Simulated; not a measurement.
# CHGeSi (doublet): correlated methods under varied settings, part 2 of 2

Gaussian basis; the settings change from run to run. The steps go on from the part before.

## (10) BCCD(T) on UHF/cc-pVDZ

Input file in.yaml:

```yaml
crystal:
  periodic: [false, false, false]
  atoms:
    - {symbol: C, position_ang: [0.000000, 0.201284, 2.951795]}
    - {symbol: Si, position_ang: [0.000000, -0.185302, 1.258644]}
    - {symbol: Ge, position_ang: [0.000000, 0.021187, -0.979275]}
    - {symbol: H, position_ang: [0.000000, 1.237918, 0.329124]}
basis:
  gaussian: {orbitals: cc-pVDZ}
magnetization: {spin_polarized: true, initial_magnetization: 1}
correlation: {method: bccd_t, electrons: outside_noble_gas, diis_vectors: 1}
```

Command:

```sh
dft run in.yaml --threads 1 --pin off --events-out ev --progress --plain --max-ram 2393MiB
```

The log of the run:

```text
Functional definition: HF
  name "HF"
  cite "Fock, Z. Phys. 61, 126 (1930) doi:10.1007/BF01340294"
  parent pbe
  exchange = exact_x
  correlation = 0
690 factors; integrals over basis functions are off by at most 1.3e-3 eV
mean field evaluation 1: about -65370.4286 eV, gradient 2.0e1 eV
mean field evaluation 2: about -65370.4341 eV, gradient 2.0e1 eV
mean field evaluation 4: about -65374.1377 eV, gradient 3.4e0 eV
mean field evaluation 8: about -65374.7225 eV, gradient 1.1e0 eV
mean field evaluation 16: about -65375.1570 eV, gradient 5.0e-3 eV
mean field evaluation 32: about -65375.1567 eV, gradient 8.7e-2 eV
mean field evaluation 64: about -65374.5582 eV, gradient 1.3e-1 eV
mean field evaluation 96: about -65375.1562 eV, gradient 1.0e-1 eV
mean field evaluation 128: about -65373.0964 eV, gradient 6.1e0 eV
mean field evaluation 160: about -65374.8590 eV, gradient 2.4e-2 eV
mean field evaluation 192: about -65374.9100 eV, gradient 1.6e-1 eV
mean field evaluation 224: about -65375.1565 eV, gradient 4.2e-2 eV
mean field evaluation 256: about -65374.9293 eV, gradient 2.3e-3 eV
mean field evaluation 288: about -65375.0133 eV, gradient 3.3e-2 eV
mean field evaluation 320: about -65374.8384 eV, gradient 5.7e-6 eV
mean field evaluation 352: about -65374.4057 eV, gradient 1.1e-1 eV
mean field evaluation 384: about -65374.8588 eV, gradient 3.7e-2 eV
mean field evaluation 416: about -65374.3667 eV, gradient 1.5e-1 eV
mean field evaluation 448: about -65372.7502 eV, gradient 8.8e-3 eV
mean field evaluation 480: about -65374.7577 eV, gradient 2.7e-1 eV
mean field evaluation 512: about -65374.6921 eV, gradient 1.4e0 eV
mean field evaluation 544: about -65374.8421 eV, gradient 5.2e-1 eV
mean field evaluation 576: about -65375.0135 eV, gradient 6.1e-2 eV
mean field evaluation 608: about -65374.8384 eV, gradient 2.9e-3 eV
mean field evaluation 640: about -65374.2518 eV, gradient 2.6e0 eV
mean field evaluation 672: about -65373.0657 eV, gradient 5.0e-1 eV
mean field evaluation 704: about -65371.9290 eV, gradient 6.7e-3 eV
mean field evaluation 736: about -65372.3760 eV, gradient 4.7e0 eV
mean field evaluation 768: about -65373.0459 eV, gradient 8.8e-1 eV
mean field evaluation 800: about -65373.1439 eV, gradient 5.7e0 eV
mean field evaluation 832: about -65374.4071 eV, gradient 1.8e-1 eV
mean field evaluation 864: about -65374.3549 eV, gradient 2.7e0 eV
mean field evaluation 896: about -65374.5209 eV, gradient 1.7e-1 eV
mean field evaluation 928: about -65374.4733 eV, gradient 6.4e-1 eV
mean field evaluation 960: about -65374.7814 eV, gradient 2.0e0 eV
mean field evaluation 992: about -65372.2379 eV, gradient 2.7e-2 eV
mean field evaluation 1024: about -65375.1570 eV, gradient 7.1e-3 eV
mean field evaluation 1056: about -65371.9282 eV, gradient 7.6e-2 eV
mean field evaluation 1088: about -65371.6217 eV, gradient 1.1e-2 eV
mean field evaluation 1120: about -65370.0842 eV, gradient 7.3e0 eV
mean field evaluation 1152: about -65371.2129 eV, gradient 6.4e0 eV
mean field evaluation 1184: about -65370.5957 eV, gradient 3.4e0 eV
mean field evaluation 1216: about -65373.1118 eV, gradient 2.2e-3 eV
mean field evaluation 1248: about -65375.0139 eV, gradient 4.6e-4 eV
mean field evaluation 1280: about -65374.4778 eV, gradient 5.5e-1 eV
mean field evaluation 1312: about -65374.5207 eV, gradient 1.7e-1 eV
mean field evaluation 1344: about -65374.5259 eV, gradient 1.5e-1 eV
mean field evaluation 1376: about -65374.6910 eV, gradient 7.3e-1 eV
mean field evaluation 1408: about -65373.1434 eV, gradient 1.5e-2 eV
mean field evaluation 1440: about -65372.6185 eV, gradient 2.9e0 eV
mean field evaluation 1472: about -65372.6306 eV, gradient 2.4e0 eV
mean field evaluation 1504: about -65371.9074 eV, gradient 3.3e-1 eV
mean field evaluation 1536: about -65371.6217 eV, gradient 7.2e-3 eV
mean field evaluation 1568: about -65371.4667 eV, gradient 5.9e0 eV
mean field evaluation 1600: about -65374.3700 eV, gradient 6.2e-3 eV
mean field evaluation 1632: about -65374.2838 eV, gradient 9.3e-1 eV
mean field evaluation 1664: about -65374.3697 eV, gradient 4.9e-2 eV
mean field evaluation 1696: about -65375.0139 eV, gradient 7.4e-4 eV
mean field evaluation 1728: about -65371.4455 eV, gradient 6.2e0 eV
mean field evaluation 1760: about -65373.1132 eV, gradient 5.0e-1 eV
mean field evaluation 1792: about -65374.9212 eV, gradient 3.4e-2 eV
mean field -65375.15695990 eV, -2402.4927054035 hartree, gradient 1.9e-6 eV, S^2 1.547144; 33 other end points of the search recorded, 0 dependent functions left out
determinant -65375.15695990 eV, -2402.4927054035 hartree, with singles and doubles -65383.08725524 eV, -2402.7841383818 hartree
determinant -65375.01385773 eV, -2402.4874464956 hartree, with singles and doubles -65382.55103737 eV, -2402.7644327386 hartree
determinant -65374.92928412 eV, -2402.4843384727 hartree, with singles and doubles -65382.28023839 eV, -2402.7544810597 hartree
determinant -65374.85905521 eV, -2402.4817576079 hartree, with singles and doubles -65382.91613619 eV, -2402.7778498726 hartree
determinant -65374.83836778 eV, -2402.4809973590 hartree, with singles and doubles -65382.51611630 eV, -2402.7631494130 hartree
determinant -65374.40832869 eV, -2402.4651937140 hartree, with singles and doubles -65382.45240674 eV, -2402.7608081296 hartree
determinant -65374.40656774 eV, -2402.4651290002 hartree, with singles and doubles -65382.15275484 eV, -2402.7497961256 hartree
determinant -65374.36998365 eV, -2402.4637845598 hartree, with singles and doubles -65381.98436745 eV, -2402.7436080029 hartree
determinant -65373.16772291 eV, -2402.4196022925 hartree, with singles and doubles -65381.95311132 eV, -2402.7424593614 hartree
determinant -65373.14349235 eV, -2402.4187118357 hartree, with singles and doubles -65381.49620608 eV, -2402.7256684035 hartree
determinant -65373.11184783 eV, -2402.4175489210 hartree, with singles and doubles -65381.54618369 eV, -2402.7275050470 hartree
determinant -65372.75016238 eV, -2402.4042572258 hartree, with singles and doubles -65381.31385956 eV, -2402.7189672927 hartree
determinant -65372.55199730 eV, -2402.3969747937 hartree, with singles and doubles -65381.30124752 eV, -2402.7185038086 hartree
determinant -65372.23810695 eV, -2402.3854395361 hartree, with singles and doubles -65380.37517890 eV, -2402.6844714145 hartree
determinant -65371.92898954 eV, -2402.3740796805 hartree, with singles and doubles -65379.41774638 eV, -2402.6492864185 hartree
determinant -65371.66874150 eV, -2402.3645157414 hartree, with singles and doubles -65378.43424373 eV, -2402.6131433627 hartree
determinant -65375.15695990 eV, -2402.4927054035 hartree, with singles and doubles -65383.12982874 eV, -2402.7857029292 hartree
determinant -65375.01385773 eV, -2402.4874464956 hartree, with singles and doubles -65382.57228280 eV, -2402.7652134938 hartree
determinant -65374.85905521 eV, -2402.4817576079 hartree, with singles and doubles -65382.99690777 eV, -2402.7808181734 hartree
20 core orbitals not correlated: weight in the atoms' cores, before any rotation towards them, 1.000 or more for the frozen orbitals, at most 0.000 for the correlated occupied ones
reference -65375.15695990 eV, -2402.4927054035 hartree; 7, 6 occupied and 37, 38 virtual orbitals, 690 factors
second order -6.61969496 eV of doubles, -0.00000000 eV of singles
cycle   1  -7.89715187 eV  change    7.6e-2 eV  update   5.9e-2
cycle   2  -7.93808548 eV  change   -4.1e-2 eV  update   1.8e-2
cycle   3  -7.92390596 eV  change    1.4e-2 eV  update   1.3e-2
cycle   4  -7.91882767 eV  change    5.1e-3 eV  update   1.0e-2
cycle   5  -7.91191099 eV  change    6.9e-3 eV  update   8.4e-3
cycle   6  -7.91343822 eV  change   -1.5e-3 eV  update   6.7e-3
cycle   7  -7.91256418 eV  change    8.7e-4 eV  update   6.1e-3
cycle   8  -7.91211191 eV  change    4.5e-4 eV  update   5.6e-3
cycle   9  -7.91072449 eV  change    1.4e-3 eV  update   5.1e-3
cycle  10  -7.90983819 eV  change    8.9e-4 eV  update   4.3e-3
cycle  11  -7.90936103 eV  change    4.8e-4 eV  update   3.9e-3
cycle  12  -7.90893228 eV  change    4.3e-4 eV  update   3.6e-3
cycle  13  -7.90802987 eV  change    9.0e-4 eV  update   3.4e-3
cycle  14  -7.90708071 eV  change    9.5e-4 eV  update   3.0e-3
cycle  15  -7.90665786 eV  change    4.2e-4 eV  update   2.7e-3
cycle  16  -7.90635866 eV  change    3.0e-4 eV  update   2.5e-3
cycle  17  -7.90592977 eV  change    4.3e-4 eV  update   2.3e-3
cycle  18  -7.90513933 eV  change    7.9e-4 eV  update   2.2e-3
cycle  19  -7.90463681 eV  change    5.0e-4 eV  update   1.9e-3
cycle  20  -7.90439392 eV  change    2.4e-4 eV  update   1.7e-3
cycle  21  -7.90416779 eV  change    2.3e-4 eV  update   1.6e-3
cycle  22  -7.90371444 eV  change    4.5e-4 eV  update   1.5e-3
cycle  23  -7.90317652 eV  change    5.4e-4 eV  update   1.4e-3
cycle  24  -7.90289754 eV  change    2.8e-4 eV  update   1.3e-3
cycle  25  -7.90276347 eV  change    1.3e-4 eV  update   1.2e-3
cycle  26  -7.90254252 eV  change    2.2e-4 eV  update   1.1e-3
cycle  27  -7.90215330 eV  change    3.9e-4 eV  update   1.0e-3
cycle  28  -7.90181062 eV  change    3.4e-4 eV  update   9.3e-4
cycle  29  -7.90171238 eV  change    9.8e-5 eV  update   8.5e-4
cycle  30  -7.90157964 eV  change    1.3e-4 eV  update   7.9e-4
cycle  31  -7.90138796 eV  change    1.9e-4 eV  update   7.5e-4
cycle  32  -7.90107558 eV  change    3.1e-4 eV  update   6.9e-4
cycle  33  -7.90093831 eV  change    1.4e-4 eV  update   6.3e-4
cycle  34  -7.90084834 eV  change    9.0e-5 eV  update   5.7e-4
cycle  35  -7.90075655 eV  change    9.2e-5 eV  update   5.4e-4
cycle  36  -7.90056528 eV  change    1.9e-4 eV  update   5.1e-4
cycle  37  -7.90038641 eV  change    1.8e-4 eV  update   4.7e-4
cycle  38  -7.90030146 eV  change    8.5e-5 eV  update   4.2e-4
cycle  39  -7.90024902 eV  change    5.2e-5 eV  update   4.0e-4
cycle  40  -7.90015813 eV  change    9.1e-5 eV  update   3.7e-4
cycle  41  -7.90001109 eV  change    1.5e-4 eV  update   3.5e-4
cycle  42  -7.89990080 eV  change    1.1e-4 eV  update   3.2e-4
cycle  43  -7.89986746 eV  change    3.3e-5 eV  update   2.9e-4
cycle  44  -7.89981723 eV  change    5.0e-5 eV  update   2.7e-4
cycle  45  -7.89973958 eV  change    7.8e-5 eV  update   2.6e-4
cycle  46  -7.89962834 eV  change    1.1e-4 eV  update   2.4e-4
cycle  47  -7.89958685 eV  change    4.1e-5 eV  update   2.2e-4
cycle  48  -7.89955397 eV  change    3.3e-5 eV  update   2.0e-4
cycle  49  -7.89951799 eV  change    3.6e-5 eV  update   1.9e-4
cycle  50  -7.89944347 eV  change    7.5e-5 eV  update   1.8e-4
cycle  51  -7.89938473 eV  change    5.9e-5 eV  update   1.6e-4
cycle  52  -7.89935689 eV  change    2.8e-5 eV  update   1.5e-4
cycle  53  -7.89933692 eV  change    2.0e-5 eV  update   1.4e-4
cycle  54  -7.89930151 eV  change    3.5e-5 eV  update   1.3e-4
cycle  55  -7.89924756 eV  change    5.4e-5 eV  update   1.2e-4
cycle  56  -7.89921173 eV  change    3.6e-5 eV  update   1.1e-4
cycle  57  -7.89919996 eV  change    1.2e-5 eV  update   1.0e-4
cycle  58  -7.89918075 eV  change    1.9e-5 eV  update   9.7e-5
cycle  59  -7.89915066 eV  change    3.0e-5 eV  update   9.3e-5
cycle  60  -7.89911088 eV  change    4.0e-5 eV  update   8.5e-5
cycle  61  -7.89909766 eV  change    1.3e-5 eV  update   7.7e-5
cycle  62  -7.89908595 eV  change    1.2e-5 eV  update   7.2e-5
cycle  63  -7.89907176 eV  change    1.4e-5 eV  update   6.8e-5
cycle  64  -7.89904403 eV  change    2.8e-5 eV  update   6.4e-5
cycle  65  -7.89902478 eV  change    1.9e-5 eV  update   5.9e-5
cycle  66  -7.89901560 eV  change    9.2e-6 eV  update   5.3e-5
cycle  67  -7.89900767 eV  change    7.9e-6 eV  update   5.0e-5
cycle  68  -7.89899412 eV  change    1.4e-5 eV  update   4.7e-5
cycle  69  -7.89897480 eV  change    1.9e-5 eV  update   4.5e-5
cycle  70  -7.89896265 eV  change    1.2e-5 eV  update   4.0e-5
cycle  71  -7.89895827 eV  change    4.4e-6 eV  update   3.7e-5
cycle  72  -7.89895132 eV  change    6.9e-6 eV  update   3.5e-5
cycle  73  -7.89893982 eV  change    1.2e-5 eV  update   3.3e-5
cycle  74  -7.89892673 eV  change    1.3e-5 eV  update   3.0e-5
cycle  75  -7.89892209 eV  change    4.6e-6 eV  update   2.8e-5
cycle  76  -7.89891833 eV  change    3.8e-6 eV  update   2.6e-5
cycle  77  -7.89891251 eV  change    5.8e-6 eV  update   2.5e-5
cycle  78  -7.89890186 eV  change    1.1e-5 eV  update   2.3e-5
cycle  79  -7.89889532 eV  change    6.5e-6 eV  update   2.1e-5
cycle  80  -7.89889219 eV  change    3.1e-6 eV  update   1.9e-5
cycle  81  -7.89888950 eV  change    2.7e-6 eV  update   1.8e-5
cycle  82  -7.89888396 eV  change    5.5e-6 eV  update   1.7e-5
cycle  83  -7.89887706 eV  change    6.9e-6 eV  update   1.6e-5
cycle  84  -7.89887307 eV  change    4.0e-6 eV  update   1.4e-5
cycle  85  -7.89887170 eV  change    1.4e-6 eV  update   1.3e-5
cycle  86  -7.89886906 eV  change    2.6e-6 eV  update   1.3e-5
cycle  87  -7.89886422 eV  change    4.8e-6 eV  update   1.2e-5
cycle  88  -7.89885988 eV  change    4.3e-6 eV  update   1.1e-5
cycle  89  -7.89885842 eV  change    1.5e-6 eV  update   1.0e-5
cycle  90  -7.89885674 eV  change    1.7e-6 eV  update   9.4e-6
cycle  91  -7.89885470 eV  change    2.0e-6 eV  update   8.9e-6
cycle  92  -7.89885033 eV  change    4.4e-6 eV  update   8.4e-6
cycle  93  -7.89884845 eV  change    1.9e-6 eV  update   7.6e-6
cycle  94  -7.89884726 eV  change    1.2e-6 eV  update   7.0e-6
cycle  95  -7.89884636 eV  change    8.9e-7 eV  update   6.6e-6
cycle  96  -7.89884410 eV  change    2.3e-6 eV  update   6.2e-6
cycle  97  -7.89884153 eV  change    2.6e-6 eV  update   5.8e-6
cycle  98  -7.89884022 eV  change    1.3e-6 eV  update   5.2e-6
cycle  99  -7.89883972 eV  change    5.0e-7 eV  update   4.9e-6
cycle 100  -7.89883869 eV  change    1.0e-6 eV  update   4.6e-6
cycle 101  -7.89883684 eV  change    1.8e-6 eV  update   4.4e-6
perturbative correction -0.61846431 eV, -0.0227281444 hartree
Total energy: -65383.67426106 eV, -2402.8057104479 hartree
```

Run time: 99 s. Hardware: 1 thread of Arm Neoverse V1, shared host.

From the report: ⟨S²⟩ of the determinant 1.547 (pure doublet: 0.75); correlation -8.5173 eV; largest double amplitude 0.12. 

## (11) All runs side by side

```tsv
level	correlated	functions	energy (eV)	time
HF (ROHF)/cc-pVDZ		64	-65374.4746	4.1 s
BCCD on UHF/cc-pVDZ	outside noble gas	64	-65383.0537	2.4 s
MP2 on ROHF/cc-pVDZ	outside noble gas	64	-65381.9068	0.96 s
BCCD(T) on ROHF/cc-pVDZ	outside noble gas	64	-65383.6758	23 s
HF (ROHF)/STO-3G		33	-64626.6524	0.33 s
MP2 on ROHF/cc-pVDZ	outside noble gas	64	-65381.9068	11 s
CISD/def2-mTZVP	outside noble gas	80	-65382.5608	15 s
MP2 on UHF/cc-pVDZ	outside noble gas	64	-65381.7768	28 s
BCCD(T) on UHF/cc-pVDZ	outside noble gas	64	-65383.6743	99 s
```

## (12) Outcome

What follows sums up all 2 parts.

```
quantity                         value
    runs                             9
quickest      HF (ROHF)/STO-3G, 0.33 s
 slowest  BCCD(T) on UHF/cc-pVDZ, 99 s
```

**Reading.** Total energies in different bases, with other cores or another treatment of relativity can't be set against each other. «valence» and «outside noble gas» are the program's key words; the logs give how many orbitals each freezes, and for Ga to Kr the 3d shell needn't follow the word's plain sense. BCCD(T) on UHF/cc-pVDZ took 299 times as long as HF (ROHF)/STO-3G; the jobs differ in more than the method.
